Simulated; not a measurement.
**In(CO)H3 (CH₃InO): single points with varied inputs**

How do the results and run time of In(CO)H3 (CH₃InO) respond when the settings are drawn wide?

Computed with an electronic-structure code, Gaussian basis. Level: the settings change from run to run.

2 further runs of the same task are left out: 2 set aside as unsound or not needed. Runs told in other sessions of the task aren't counted.

**1. The relaxed structure**

An earlier PBE-D4 in a triple-zeta def2 set relaxation fixed the geometry. In takes a core potential in def2 sets; no spin-orbit term is included.

6 atoms, charge 0, spin multiplicity 1.

Atoms are counted from 1 here; the program's logs count them from 0.

Bond lengths: In1–C2 2.524 Å, In1–H4 1.738 Å, In1–H5 1.737 Å, In1–H6 1.738 Å, C2–O3 1.134 Å. Angles: C2–In1–H4 92.9°, C2–In1–H5 94.0°, C2–In1–H6 93.0°, H4–In1–H5 119.7°, H4–In1–H6 119.6°, H5–In1–H6 119.7°, In1–C2–O3 179.0°.

**2. SVWN5/def2-TZVP**

This run has unrestricted orbitals, atoms shaken by 0.15 Å, density fitting with def2-universal-jkfit, a point charge of 1.00 e beside it.

in.yaml

```yaml
crystal:
  periodic: [false, false, false]
  atoms:
    - {symbol: In, position_ang: [-0.130602, 0.135254, -0.897732]}
    - {symbol: C, position_ang: [0.094414, -0.140167, 1.467960]}
    - {symbol: O, position_ang: [0.156282, 0.019919, 2.670087]}
    - {symbol: H, position_ang: [1.810109, -0.141197, -1.184194]}
    - {symbol: H, position_ang: [-0.808104, 1.397855, -1.219607]}
    - {symbol: H, position_ang: [-1.185772, -1.371718, -0.957397]}
basis:
  gaussian: {orbitals: def2-TZVP, fitting: {mean_field: def2-universal-jkfit}, point_charges: [{charge: 1.00, position_ang: [4.774, -0.643, 0.897]}]}
magnetization: {spin_polarized: true, initial_magnetization: 0}
hamiltonian: {xc: {name: SVWN5}}
```

Started as:

```
$ dft run in.yaml --threads 4 --pin off --events-out ev --progress --plain --max-ram 3916MiB
```

The log of the run:

```text
Functional definition: SVWN5
  name "SVWN5"
  cite "Dirac, Proc. Camb. Phil. Soc. 26, 376 (1930) doi:10.1017/S0305004100016108"
  cite "Slater, Phys. Rev. 81, 385 (1951) doi:10.1103/PhysRev.81.385"
  cite "Vosko, Wilk & Nusair, Can. J. Phys. 58, 1200 (1980) doi:10.1139/p80-159"
  exchange = slater_x
  correlation = vwn5_c
424 factors; integrals over basis functions are off by at most 8.8e-1 eV
mean field evaluation 1: about -8269.3820 eV, gradient 2.6e1 eV
mean field evaluation 2: about -8260.9755 eV, gradient 5.6e1 eV
mean field evaluation 4: about -8271.8964 eV, gradient 3.1e0 eV
mean field evaluation 8: about -8271.9394 eV, gradient 1.3e-1 eV
mean field evaluation 16: about -8271.9395 eV, gradient 2.8e-5 eV
mean field -8271.93953234 eV, -303.9881708916 hartree, gradient 2.8e-5 eV, S^2 0.000000; 0 other end points of the search recorded, 0 dependent functions left out
reference -8271.93958609 eV, -303.9881728666 hartree; 19, 19 occupied and 111, 111 virtual orbitals, 424 factors
Total energy: -8271.93958609 eV, -303.9881728666 hartree
```

Run time: 0.6 s. Hardware: 4 threads of AMD EPYC 7B13, shared host.

⟨S²⟩ 0.000.

**3. PBE0-DH/def2-SVPD**

in.yaml

```yaml
crystal:
  periodic: [false, false, false]
  atoms:
    - {symbol: In, position_ang: [-0.014666, -0.001494, -0.980408]}
    - {symbol: C, position_ang: [0.016579, 0.011738, 1.543180]}
    - {symbol: O, position_ang: [0.041871, 0.001361, 2.676556]}
    - {symbol: H, position_ang: [1.719850, 0.001573, -1.088839]}
    - {symbol: H, position_ang: [-0.887362, 1.495793, -1.098347]}
    - {symbol: H, position_ang: [-0.876273, -1.508982, -1.052142]}
basis:
  gaussian: {orbitals: def2-SVPD}
hamiltonian: {xc: {name: PBE0-DH}}
output: {forces: true}
```

Same command.

The log of the run (excerpt; [...] marks lines left out):

```text
Functional definition: PBE0-DH
  name "PBE0-DH"
  cite "Brémond & Adamo, J. Chem. Phys. 135, 024106 (2011) doi:10.1063/1.3604569"
  cite "Perdew, Burke & Ernzerhof, Phys. Rev. Lett. 77, 3865 (1996) doi:10.1103/PhysRevLett.77.3865"
[...]
1088 factors; integrals over basis functions are off by at most 1.2e-3 eV
[...]
mean field -8294.32868733 eV, -304.8109571615 hartree, gradient 9.7e-6 eV, S^2 0.000000; 0 other end points of the search recorded, 0 dependent functions left out
6 core orbitals not correlated: weight in the atoms' cores, before any rotation towards them, 1.000 or more for the frozen orbitals, at most 0.000 for the correlated occupied ones
reference -8294.32871718 eV, -304.8109582585 hartree; 13, 13 occupied and 80, 80 virtual orbitals, 1088 factors
second order -14.55972969 eV of doubles, -0.00000000 eV of singles
[...]
Total energy: -8296.14868339 eV, -304.8778407832 hartree
Atom 0 at    -0.014666    -0.001494    -0.980408 Å, force     0.000890    -0.004806    -0.162046 eV/Å
Atom 1 at     0.016579     0.011738     1.543180 Å, force     0.036606    -0.014125     1.698873 eV/Å
Atom 2 at     0.041871     0.001361     2.676556 Å, force    -0.036569     0.017153    -1.553967 eV/Å
Atom 3 at     1.719850     0.001573    -1.088839 Å, force    -0.124805    -0.000131     0.003888 eV/Å
Atom 4 at    -0.887362     1.495793    -1.098347 Å, force     0.062096    -0.106443     0.011248 eV/Å
Atom 5 at    -0.876273    -1.508982    -1.052142 Å, force     0.061782     0.108352     0.002004 eV/Å
Dipole moment:     0.002923     0.003997     0.356666 e Å
```

Wall time 2.6 s (4 threads of AMD EPYC 7B13, shared host).

Largest force 1.699 eV/Å, dipole 1.71 D.

**4. B97M-V/def2-TZVP**

Options: atoms shaken by 0.03 Å, relativity set to scalar, the search for lower states set to off.

in.yaml

```yaml
crystal:
  periodic: [false, false, false]
  atoms:
    - {symbol: In, position_ang: [-0.046501, 0.008982, -0.987214]}
    - {symbol: C, position_ang: [0.030494, -0.028483, 1.483923]}
    - {symbol: O, position_ang: [0.043620, 0.053052, 2.707272]}
    - {symbol: H, position_ang: [1.762113, 0.040425, -1.070196]}
    - {symbol: H, position_ang: [-0.931124, 1.518493, -1.052834]}
    - {symbol: H, position_ang: [-0.864662, -1.498916, -1.059310]}
basis:
  gaussian: {orbitals: def2-TZVP}
hamiltonian: {xc: {name: B97M-V}, pseudopotentials: {relativity: scalar}}
scf: {lower_state_search: off}
```

The command is unchanged.

The log of the run (excerpt; [...] marks lines left out):

```text
Functional definition: B97M-V
  name "B97M-V"
  cite "Mardirossian & Head-Gordon, J. Chem. Phys. 142, 074111 (2015) doi:10.1063/1.4907719"
  cite "Becke, J. Chem. Phys. 107, 8554 (1997) doi:10.1063/1.475007"
  cite "Vydrov & Van Voorhis, J. Chem. Phys. 133, 244103 (2010) doi:10.1063/1.3521275"
  # Of w^i u^j: cxij and so on, Table III.
[...]
  gx(w, u) = cx00 + cx01*u + cx02*u^2 + (cx10 + cx11*u)*w
  gss(w, u) = css00 + css02*u^2 + css10*w + (css32*w^3 + css42*w^4)*u^2
  gos(w, u) = cos00 + cos01*u + cos03*u^3 + cos10*w + cos32*w^3*u^2
[...]
      + integral(e_c_pw_mod_opposite_spin*gos(b97_w_opposite, b97_u_opposite)) + vv10(b, c)
[...]
851 factors; their error is unknown
[...]
mean field -8307.44067300 eV, -305.2928137472 hartree, gradient 5.2e-6 eV, S^2 0.000000; 0 other end points of the search recorded, 0 dependent functions left out
reference -8307.44075458 eV, -305.2928167453 hartree; 19, 19 occupied and 111, 111 virtual orbitals, 851 factors
Total energy: -8307.44075458 eV, -305.2928167453 hartree
Relativity: scalar
Checks for a lower state left out: stability, starts, cluster_reference, orbital_swaps, neighbouring_geometries, increment
```

Run time: 1.3 s. Hardware: 4 threads of AMD EPYC 7B13, shared host.

**5. All runs side by side**

```csv
level,charge,multiplicity,geometry,functions,energy (eV),time
SVWN5/def2-TZVP,0,1,"shaken, point charge",130,-8271.940,0.6 s
PBE0-DH/def2-SVPD,0,1,relaxed,99,-8296.149,2.6 s
B97M-V/def2-TZVP,0,1,shaken,130,-8307.441,1.3 s
```

**6. Results**

| quantity | value |
| --- | --- |
| runs | 3 |
| quickest | SVWN5/def2-TZVP, 0.6 s |
| slowest | PBE0-DH/def2-SVPD, 2.6 s |

What this shows: The runs differ in state or geometry as well as level, so their energies can't be set against each other. Run time spans a factor of 4, from SVWN5/def2-TZVP to PBE0-DH/def2-SVPD. The jobs differ in tasks and options as well as level. At the PBE-D4/def2-TZVP geometry and in the same state, the sound runs without point charges leave forces up to 1.70 eV/Å (PBE0-DH/def2-SVPD).
